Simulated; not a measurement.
# C₂H₉BSi: single points with varied inputs

Aim: run C₂H₉BSi under a spread of inputs, and see what each costs and gives.

Program: an electronic-structure code, Gaussian basis. Level of theory: the settings change from run to run. These are calculated values, not measurements.

## 1. The geometry

An earlier PBE0-D4 in a triple-zeta def2 set relaxation fixed the geometry.

SMILES `B[SiH2]CC`, 13 atoms, charge 0, spin multiplicity 1.

Atoms are counted from 1 here; the program's logs count them from 0.

Bond lengths: B1–Si2 2.009 Å, B1–H5 1.197 Å, B1–H6 1.197 Å, Si2–C3 1.882 Å, Si2–H7 1.495 Å, Si2–H8 1.499 Å, C3–C4 1.525 Å, C3–H9 1.096 Å, C3–H10 1.096 Å, C4–H11 1.093 Å, C4–H12 1.093 Å, C4–H13 1.093 Å. Angles: Si2–B1–H5 120.1°, Si2–B1–H6 123.0°, H5–B1–H6 116.9°, B1–Si2–C3 115.9°, B1–Si2–H7 110.3°, B1–Si2–H8 105.2°, C3–Si2–H7 109.5°, C3–Si2–H8 109.2°, H7–Si2–H8 106.1°, Si2–C3–C4 113.9°, Si2–C3–H9 108.1°, Si2–C3–H10 107.8°, C4–C3–H9 110.3°, C4–C3–H10 110.5°, H9–C3–H10 105.8°, C3–C4–H11 111.4°, C3–C4–H12 111.3°, C3–C4–H13 111.7° and more.

## 2. B3LYP/cc-pVTZ-DK

in.yaml reads:

```yaml
crystal:
  periodic: [false, false, false]
  atoms:
    - {symbol: B, position_ang: [-1.308733, 2.188283, -0.546656]}
    - {symbol: Si, position_ang: [-0.856048, 0.237918, -0.380949]}
    - {symbol: C, position_ang: [0.845875, -0.155177, 0.318572]}
    - {symbol: C, position_ang: [1.118774, -1.647370, 0.477457]}
    - {symbol: H, position_ang: [-2.275853, 2.529189, -1.163880]}
    - {symbol: H, position_ang: [-0.670855, 3.052671, -0.017931]}
    - {symbol: H, position_ang: [-1.025646, -0.448664, -1.697847]}
    - {symbol: H, position_ang: [-1.905838, -0.332822, 0.524695]}
    - {symbol: H, position_ang: [1.596938, 0.301809, -0.335399]}
    - {symbol: H, position_ang: [0.939149, 0.357076, 1.282571]}
    - {symbol: H, position_ang: [1.048121, -2.169142, -0.480565]}
    - {symbol: H, position_ang: [0.397205, -2.113504, 1.153484]}
    - {symbol: H, position_ang: [2.117312, -1.835069, 0.881148]}
basis:
  gaussian: {orbitals: cc-pVTZ-DK}
hamiltonian: {xc: {name: B3LYP}}
```

Command:

```sh
$ dft run in.yaml --threads 4 --pin off --events-out ev --progress --plain --max-ram 10444MiB
```

Standard output:

```text
Functional definition: B3LYP
  name "B3LYP"
  cite "Stephens, Devlin, Chabalowski & Frisch, J. Phys. Chem. 98, 11623 (1994) doi:10.1021/j100096a001"
  cite "Becke, Phys. Rev. A 38, 3098 (1988) doi:10.1103/PhysRevA.38.3098"
  cite "Lee, Yang & Parr, Phys. Rev. B 37, 785 (1988) doi:10.1103/PhysRevB.37.785"
  cite "Vosko, Wilk & Nusair, Can. J. Phys. 58, 1200 (1980) doi:10.1139/p80-159"
  parameter a0 = 0.2
  parameter ax = 0.72
  parameter ac = 0.81
  exchange = (1 - a0 - ax)*slater_x + ax*b88_x + a0*exact_x
  correlation = (1 - ac)*vwn_rpa_c + ac*lyp_c
1368 factors; their error is unknown
mean field evaluation 1: about -10784.9245 eV, gradient 6.0e1 eV
mean field evaluation 2: about -10778.2799 eV, gradient 7.6e1 eV
mean field evaluation 4: about -10793.5637 eV, gradient 2.9e0 eV
mean field evaluation 8: about -10793.5890 eV, gradient 3.9e-2 eV
mean field evaluation 16: about -10793.5899 eV, gradient 1.9e-5 eV
mean field -10793.58985721 eV, -396.6571110945 hartree, gradient 1.9e-5 eV, S^2 0.000000; 0 other end points of the search recorded, 0 dependent functions left out
reference -10793.59016121 eV, -396.6571222662 hartree; 20, 20 occupied and 230, 230 virtual orbitals, 1368 factors
Total energy: -10793.59016121 eV, -396.6571222662 hartree
Relativity: scalar
```

It took 2.2 s on 4 threads of Arm Neoverse V2, shared host; peak memory 0.44 GiB.

## 3. r2SCAN50/6-31G*

Options: density fitting with cc-pVTZ-jkfit, high accuracy.

Changes to in.yaml since step 2:

```diff
@@ -17,3 +17,5 @@
 basis:
-  gaussian: {orbitals: cc-pVTZ-DK}
-hamiltonian: {xc: {name: B3LYP}}
+  gaussian: {orbitals: "6-31G*", fitting: {mean_field: cc-pVTZ-jkfit}}
+hamiltonian: {xc: {name: r2SCAN50}}
+accuracy: high
+output: {forces: true}
```

Launched as before.

Standard output, shortened:

```text
Functional definition: r2SCAN50
  name "r2SCAN50"
  cite "Bursch, Neugebauer, Ehlert & Grimme, J. Chem. Phys. 156, 134105 (2022) doi:10.1063/5.0086040"
  cite "Furness, Kaplan, Ning, Perdew & Sun, J. Phys. Chem. Lett. 11, 8208 (2020) doi:10.1021/acs.jpclett.0c02405"
  cite "Furness, Kaplan, Ning, Perdew & Sun, J. Phys. Chem. Lett. 11, 9248 (2020) doi:10.1021/acs.jpclett.0c03077"
  parent r2scan
[...]
628 factors; integrals over basis functions are off by at most 1.7e-1 eV
[...]
mean field -10770.10930099 eV, -395.7942165689 hartree, gradient 4.2e-8 eV, S^2 0.000000; 0 other end points of the search recorded, 0 dependent functions left out
[...]
reference -10770.10930143 eV, -395.7942165851 hartree; 20, 20 occupied and 62, 62 virtual orbitals, 628 factors
Total energy: -10770.10930143 eV, -395.7942165851 hartree
[...]
Atom 3 at     1.118774    -1.647370     0.477457 Å, force    -0.002243    -0.090964     0.003166 eV/Å
Atom 4 at    -2.275853     2.529189    -1.163880 Å, force     0.134434    -0.035439     0.088695 eV/Å
Atom 5 at    -0.670855     3.052671    -0.017931 Å, force    -0.099248    -0.111502    -0.076059 eV/Å
Atom 6 at    -1.025646    -0.448664    -1.697847 Å, force     0.026436     0.081842     0.163472 eV/Å
Atom 7 at    -1.905838    -0.332822     0.524695 Å, force     0.143039     0.054637    -0.114804 eV/Å
Atom 8 at     1.596938     0.301809    -0.335399 Å, force    -0.119836    -0.117921     0.144630 eV/Å
Atom 9 at     0.939149     0.357076     1.282571 Å, force     0.010266    -0.127989    -0.181442 eV/Å
Atom 10 at     1.048121    -2.169142    -0.480565 Å, force     0.018329     0.117986     0.189179 eV/Å
Atom 11 at     0.397205    -2.113504     1.153484 Å, force     0.146477     0.105915    -0.131523 eV/Å
Atom 12 at     2.117312    -1.835069     0.881148 Å, force    -0.200171     0.047268    -0.079887 eV/Å
Dipole moment:     0.145690     0.047125     0.046922 e Å
```

It took 3.7 s on 4 threads of Arm Neoverse V2, shared host.

Largest force 0.273 eV/Å, dipole 0.77 D.

## 4. rPW86-PBE/cc-pVDZ

Set apart from the defaults: atoms shaken by 0.03 Å.

in.yaml reads:

```yaml
crystal:
  periodic: [false, false, false]
  atoms:
    - {symbol: B, position_ang: [-1.321098, 2.187365, -0.525440]}
    - {symbol: Si, position_ang: [-0.827670, 0.225551, -0.340720]}
    - {symbol: C, position_ang: [0.866407, -0.094958, 0.312790]}
    - {symbol: C, position_ang: [1.160791, -1.604162, 0.491211]}
    - {symbol: H, position_ang: [-2.290922, 2.527184, -1.195060]}
    - {symbol: H, position_ang: [-0.694274, 3.036932, -0.034461]}
    - {symbol: H, position_ang: [-1.026675, -0.459134, -1.718260]}
    - {symbol: H, position_ang: [-1.904718, -0.343047, 0.528593]}
    - {symbol: H, position_ang: [1.600341, 0.297796, -0.340333]}
    - {symbol: H, position_ang: [0.943509, 0.313837, 1.269893]}
    - {symbol: H, position_ang: [1.049296, -2.150269, -0.451811]}
    - {symbol: H, position_ang: [0.401640, -2.103745, 1.173700]}
    - {symbol: H, position_ang: [2.101908, -1.825989, 0.877107]}
basis:
  gaussian: {orbitals: cc-pVDZ}
hamiltonian: {xc: {name: rPW86-PBE}}
output: {forces: true}
```

Same command.

Standard output, shortened:

```text
Functional definition: rPW86-PBE
  name "rPW86-PBE"
  cite "Murray, Lee & Langreth, J. Chem. Theory Comput. 5, 2754 (2009) doi:10.1021/ct900365q"
  cite "Perdew, Burke & Ernzerhof, Phys. Rev. Lett. 77, 3865 (1996) doi:10.1103/PhysRevLett.77.3865"
  parent pbe
[...]
1274 factors; their error is unknown
[...]
mean field -10788.35781259 eV, -396.4648370012 hartree, gradient 4.2e-5 eV, S^2 0.000000; 0 other end points of the search recorded, 0 dependent functions left out
[...]
reference -10788.35792702 eV, -396.4648412062 hartree; 20, 20 occupied and 85, 85 virtual orbitals, 1274 factors
Total energy: -10788.35792702 eV, -396.4648412062 hartree
Atom 0 at    -1.321098     2.187365    -0.525440 Å, force    -0.749867    -0.843678    -0.806327 eV/Å
Atom 1 at    -0.827670     0.225551    -0.340720 Å, force    -1.132189     0.560226    -1.307083 eV/Å
[...]
Atom 3 at     1.160791    -1.604162     0.491211 Å, force    -3.019755    -0.237510    -0.346579 eV/Å
Atom 4 at    -2.290922     2.527184    -1.195060 Å, force     0.189510    -0.117418     0.217302 eV/Å
Atom 5 at    -0.694274     3.036932    -0.034461 Å, force     0.620245     0.920787     0.568463 eV/Å
Atom 6 at    -1.026675    -0.459134    -1.718260 Å, force     0.126341     0.170538     0.464088 eV/Å
Atom 7 at    -1.904718    -0.343047     0.528593 Å, force    -0.145105    -0.236046     0.303815 eV/Å
Atom 8 at     1.600341     0.297796    -0.340333 Å, force     1.194400     0.997426    -0.963383 eV/Å
Atom 9 at     0.943509     0.313837     1.269893 Å, force     0.314586     1.448588     2.054325 eV/Å
Atom 10 at     1.049296    -2.150269    -0.451811 Å, force     0.076871    -0.170792    -0.473057 eV/Å
Atom 11 at     0.401640    -2.103745     1.173700 Å, force     0.493377     0.458875    -0.325219 eV/Å
Atom 12 at     2.101908    -1.825989     0.877107 Å, force     2.337589    -0.304321     0.929502 eV/Å
Dipole moment:     0.201960    -0.007786     0.105702 e Å
```

Wall time 2.5 s (4 threads of Arm Neoverse V2, shared host).

Largest force 3.049 eV/Å, dipole 1.10 D.

## 5. HF/cc-pVTZ-DK

Options: high accuracy.

in.yaml reads:

```yaml
crystal:
  periodic: [false, false, false]
  atoms:
    - {symbol: B, position_ang: [-1.308733, 2.188283, -0.546656]}
    - {symbol: Si, position_ang: [-0.856048, 0.237918, -0.380949]}
    - {symbol: C, position_ang: [0.845875, -0.155177, 0.318572]}
    - {symbol: C, position_ang: [1.118774, -1.647370, 0.477457]}
    - {symbol: H, position_ang: [-2.275853, 2.529189, -1.163880]}
    - {symbol: H, position_ang: [-0.670855, 3.052671, -0.017931]}
    - {symbol: H, position_ang: [-1.025646, -0.448664, -1.697847]}
    - {symbol: H, position_ang: [-1.905838, -0.332822, 0.524695]}
    - {symbol: H, position_ang: [1.596938, 0.301809, -0.335399]}
    - {symbol: H, position_ang: [0.939149, 0.357076, 1.282571]}
    - {symbol: H, position_ang: [1.048121, -2.169142, -0.480565]}
    - {symbol: H, position_ang: [0.397205, -2.113504, 1.153484]}
    - {symbol: H, position_ang: [2.117312, -1.835069, 0.881148]}
basis:
  gaussian: {orbitals: cc-pVTZ-DK}
hamiltonian: {xc: {name: HF}}
accuracy: high
output: {forces: true}
```

Launched as before.

Standard output, shortened:

```text
Functional definition: HF
  name "HF"
  cite "Fock, Z. Phys. 61, 126 (1930) doi:10.1007/BF01340294"
  parent pbe
[...]
4524 factors; integrals over basis functions are off by at most 1.4e-8 eV
[...]
mean field -10755.15168138 eV, -395.2445341870 hartree, gradient 2.3e-8 eV, S^2 0.000000; 0 other end points of the search recorded, 0 dependent functions left out
[...]
reference -10755.15168138 eV, -395.2445341870 hartree; 20, 20 occupied and 230, 230 virtual orbitals, 4524 factors
Total energy: -10755.15168138 eV, -395.2445341870 hartree
Relativity: scalar
Atom 0 at    -1.308733     2.188283    -0.546656 Å, force    -0.071713     0.568809    -0.068425 eV/Å
Atom 1 at    -0.856048     0.237918    -0.380949 Å, force    -0.317811    -0.492920    -0.052685 eV/Å
Atom 2 at     0.845875    -0.155177     0.318572 Å, force     0.267409     0.409470     0.081719 eV/Å
Atom 3 at     1.118774    -1.647370     0.477457 Å, force     0.140102    -0.474323     0.072685 eV/Å
Atom 4 at    -2.275853     2.529189    -1.163880 Å, force     0.127141    -0.031477     0.088886 eV/Å
Atom 5 at    -0.670855     3.052671    -0.017931 Å, force    -0.101376    -0.093200    -0.072106 eV/Å
Atom 6 at    -1.025646    -0.448664    -1.697847 Å, force     0.046523     0.074042     0.101588 eV/Å
Atom 7 at    -1.905838    -0.332822     0.524695 Å, force     0.113353     0.027780    -0.065332 eV/Å
Atom 8 at     1.596938     0.301809    -0.335399 Å, force    -0.165464    -0.147297     0.186635 eV/Å
Atom 9 at     0.939149     0.357076     1.282571 Å, force     0.007775    -0.167390    -0.245607 eV/Å
Atom 10 at     1.048121    -2.169142    -0.480565 Å, force     0.033723     0.146913     0.265265 eV/Å
Atom 11 at     0.397205    -2.113504     1.153484 Å, force     0.210103     0.130402    -0.177686 eV/Å
Atom 12 at     2.117312    -1.835069     0.881148 Å, force    -0.289763     0.049192    -0.114936 eV/Å
Dipole moment:     0.154076     0.050368     0.043101 e Å
```

Wall time 16 s (4 threads of Arm Neoverse V2, shared host); peak memory 1.8 GiB.

Largest force 0.589 eV/Å, dipole 0.81 D.

## 6. wB97M-V/cc-pVTZ

This run has charge -1, multiplicity 2, atoms shaken by 0.15 Å.

in.yaml reads:

```yaml
crystal:
  periodic: [false, false, false]
  atoms:
    - {symbol: B, position_ang: [-1.297796, 2.064768, -0.489229]}
    - {symbol: Si, position_ang: [-0.814931, 0.010599, -0.366741]}
    - {symbol: C, position_ang: [0.797694, 0.073511, 0.455466]}
    - {symbol: C, position_ang: [1.256469, -1.665632, 0.516019]}
    - {symbol: H, position_ang: [-2.219242, 2.510455, -1.074534]}
    - {symbol: H, position_ang: [-0.484751, 3.041792, -0.004231]}
    - {symbol: H, position_ang: [-0.965203, -0.350585, -1.668125]}
    - {symbol: H, position_ang: [-1.883040, -0.377190, 0.659089]}
    - {symbol: H, position_ang: [1.495320, 0.102433, -0.381621]}
    - {symbol: H, position_ang: [0.791867, 0.117042, 1.536446]}
    - {symbol: H, position_ang: [1.158755, -2.332173, -0.290148]}
    - {symbol: H, position_ang: [0.508243, -2.128386, 1.127245]}
    - {symbol: H, position_ang: [2.142821, -1.667131, 0.887758]}
basis:
  gaussian: {orbitals: cc-pVTZ}
total_charge: -1
magnetization: {spin_polarized: true, initial_magnetization: 1}
hamiltonian: {xc: {name: wB97M-V}}
output: {forces: true}
```

Launched as before.

Standard output:

```text
Functional definition: wB97M-V
  name "wB97M-V"
  cite "Mardirossian & Head-Gordon, J. Chem. Phys. 144, 214110 (2016) doi:10.1063/1.4952647"
  cite "Becke, J. Chem. Phys. 107, 8554 (1997) doi:10.1063/1.475007"
  cite "Vydrov & Van Voorhis, J. Chem. Phys. 133, 244103 (2010) doi:10.1063/1.3521275"
  # Of w^i u^j: cxij and so on, Table III.
  parameter omega = 0.3/bohr
  parameter cx = 0.15
  parameter cx01 = 1.007
  parameter cx10 = 0.259
  parameter css00 = 0.443
  parameter css04 = -1.437
  parameter css10 = -4.535
  parameter css20 = -3.390
  parameter css43 = 4.278
  parameter cos00 = 1.000
  parameter cos10 = 1.358
  parameter cos20 = 2.924
  parameter cos21 = -8.812
  parameter cos60 = -1.390
  parameter cos61 = 9.142
  parameter b = 6.0
  parameter c = 0.01
  gx(w, u) = 1 - cx + cx01*u + cx10*w
  gss(w, u) = css00 + css04*u^4 + css10*w + css20*w^2 + css43*w^4*u^3
  gos(w, u) = cos00 + cos10*w + (cos20 + cos21*u)*w^2 + (cos60 + cos61*u)*w^6
  exchange = spin_sum(e_x_unif_sr(omega)*gx(b97_w, b97_u_x)) + cx*exact_x_sr(omega) + exact_x_lr(omega)
  correlation = spin_sum(e_c_pw_mod_same_spin*gss(b97_w, b97_u_same))
      + integral(e_c_pw_mod_opposite_spin*gos(b97_w_opposite, b97_u_opposite)) + vv10(b, c)
1364 factors; their error is unknown
358 factors; integrals over basis functions are off by at most 1.7e-5 eV
mean field evaluation 1: about -10765.9900 eV, gradient 2.1e1 eV
mean field evaluation 2: about -10768.0213 eV, gradient 1.2e1 eV
mean field evaluation 4: about -10768.8791 eV, gradient 3.5e-1 eV
mean field evaluation 8: about -10768.8881 eV, gradient 2.6e-1 eV
mean field evaluation 16: about -10768.8883 eV, gradient 4.8e-4 eV
mean field -10768.88833321 eV, -395.7493468307 hartree, gradient 2.5e-5 eV, S^2 0.753160; 0 other end points of the search recorded, 0 dependent functions left out
the calculation of the forces begins
reference -10768.88838862 eV, -395.7493488672 hartree; 21, 20 occupied and 229, 230 virtual orbitals, 1364 factors
Total energy: -10768.88838862 eV, -395.7493488672 hartree
Atom 0 at    -1.297796     2.064768    -0.489229 Å, force     1.902171     0.468462     0.784229 eV/Å
Atom 1 at    -0.814931     0.010599    -0.366741 Å, force    -2.670444     5.563569     3.177565 eV/Å
Atom 2 at     0.797694     0.073511     0.455466 Å, force     0.982244    -6.452428    -1.494362 eV/Å
Atom 3 at     1.256469    -1.665632     0.516019 Å, force    -6.248288     1.917734    -0.785213 eV/Å
Atom 4 at    -2.219242     2.510455    -1.074534 Å, force    -0.612121     0.102855    -0.368656 eV/Å
Atom 5 at    -0.484751     3.041792    -0.004231 Å, force    -1.061052    -1.635628    -0.581373 eV/Å
Atom 6 at    -0.965203    -0.350585    -1.668125 Å, force     0.011867    -1.998823    -2.620371 eV/Å
Atom 7 at    -1.883040    -0.377190     0.659089 Å, force     0.417558    -1.032977    -0.531205 eV/Å
Atom 8 at     1.495320     0.102433    -0.381621 Å, force     0.819664     2.144037     1.018547 eV/Å
Atom 9 at     0.791867     0.117042     1.536446 Å, force     0.748181     1.500785    -0.292901 eV/Å
Atom 10 at     1.158755    -2.332173    -0.290148 Å, force     0.256109    -0.051377    -2.093769 eV/Å
Atom 11 at     0.508243    -2.128386     1.127245 Å, force    -0.141297    -0.142334     1.262926 eV/Å
Atom 12 at     2.142821    -1.667131     0.887758 Å, force     5.595407    -0.383875     2.524584 eV/Å
Dipole moment:     1.051967    -1.733244     0.321280 e Å
```

Run time: 17 s. Hardware: 4 threads of Arm Neoverse V2, shared host; peak memory 1.1 GiB.

Largest force 6.941 eV/Å, ⟨S²⟩ 0.753.

## 7. MP2/STO-3G

This run has multiplicity 3, relativity set to none.

in.yaml reads:

```yaml
crystal:
  periodic: [false, false, false]
  atoms:
    - {symbol: B, position_ang: [-1.308733, 2.188283, -0.546656]}
    - {symbol: Si, position_ang: [-0.856048, 0.237918, -0.380949]}
    - {symbol: C, position_ang: [0.845875, -0.155177, 0.318572]}
    - {symbol: C, position_ang: [1.118774, -1.647370, 0.477457]}
    - {symbol: H, position_ang: [-2.275853, 2.529189, -1.163880]}
    - {symbol: H, position_ang: [-0.670855, 3.052671, -0.017931]}
    - {symbol: H, position_ang: [-1.025646, -0.448664, -1.697847]}
    - {symbol: H, position_ang: [-1.905838, -0.332822, 0.524695]}
    - {symbol: H, position_ang: [1.596938, 0.301809, -0.335399]}
    - {symbol: H, position_ang: [0.939149, 0.357076, 1.282571]}
    - {symbol: H, position_ang: [1.048121, -2.169142, -0.480565]}
    - {symbol: H, position_ang: [0.397205, -2.113504, 1.153484]}
    - {symbol: H, position_ang: [2.117312, -1.835069, 0.881148]}
basis:
  gaussian: {orbitals: STO-3G}
magnetization: {spin_polarized: true, initial_magnetization: 2}
hamiltonian: {xc: {name: HF}, pseudopotentials: {relativity: none}}
correlation: {method: mp2}
output: {forces: true}
```

The command is unchanged.

Standard output, shortened:

```text
Functional definition: HF
  name "HF"
  cite "Fock, Z. Phys. 61, 126 (1930) doi:10.1007/BF01340294"
  parent pbe
[...]
427 factors; integrals over basis functions are off by at most 7.4e-5 eV
[...]
mean field -10608.11087658 eV, -389.8408842784 hartree, gradient 1.9e-6 eV, S^2 2.009561; 1 other end points of the search recorded, 0 dependent functions left out
8 core orbitals not correlated: weight in the atoms' cores, before any rotation towards them, 0.999 or more for the frozen orbitals, at most 0.000 for the correlated occupied ones
reference -10608.11087658 eV, -389.8408842784 hartree; 13, 11 occupied and 12, 14 virtual orbitals, 427 factors
second order -4.64725477 eV of doubles, -0.00000000 eV of singles
[...]
Total energy: -10612.75813134 eV, -390.0116677411 hartree
Atom 0 at    -1.308733     2.188283    -0.546656 Å, force    -0.743394     3.804318    -0.346206 eV/Å
[...]
Atom 3 at     1.118774    -1.647370     0.477457 Å, force    -0.212096    -0.883110    -0.048229 eV/Å
Atom 4 at    -2.275853     2.529189    -1.163880 Å, force     0.496672    -1.704757     0.153785 eV/Å
Atom 5 at    -0.670855     3.052671    -0.017931 Å, force     0.427414    -1.738563     0.105849 eV/Å
Atom 6 at    -1.025646    -0.448664    -1.697847 Å, force     0.111056     0.881197     0.895566 eV/Å
Atom 7 at    -1.905838    -0.332822     0.524695 Å, force     0.809768     0.601271    -0.695971 eV/Å
Atom 8 at     1.596938     0.301809    -0.335399 Å, force     0.359951     0.031543    -0.195769 eV/Å
Atom 9 at     0.939149     0.357076     1.282571 Å, force     0.129250     0.042420     0.392333 eV/Å
Atom 10 at     1.048121    -2.169142    -0.480565 Å, force     0.004174    -0.224136    -0.431777 eV/Å
Atom 11 at     0.397205    -2.113504     1.153484 Å, force    -0.297555    -0.202098     0.328392 eV/Å
Atom 12 at     2.117312    -1.835069     0.881148 Å, force     0.434773     0.068116     0.174724 eV/Å
Dipole moment:     0.289255    -0.662876     0.089620 e Å
```

It took 0.3 s on 4 threads of Arm Neoverse V2, shared host.

Largest force 3.892 eV/Å, dipole 3.50 D, ⟨S²⟩ 2.010.

(Part 1 of 2 ends here.)
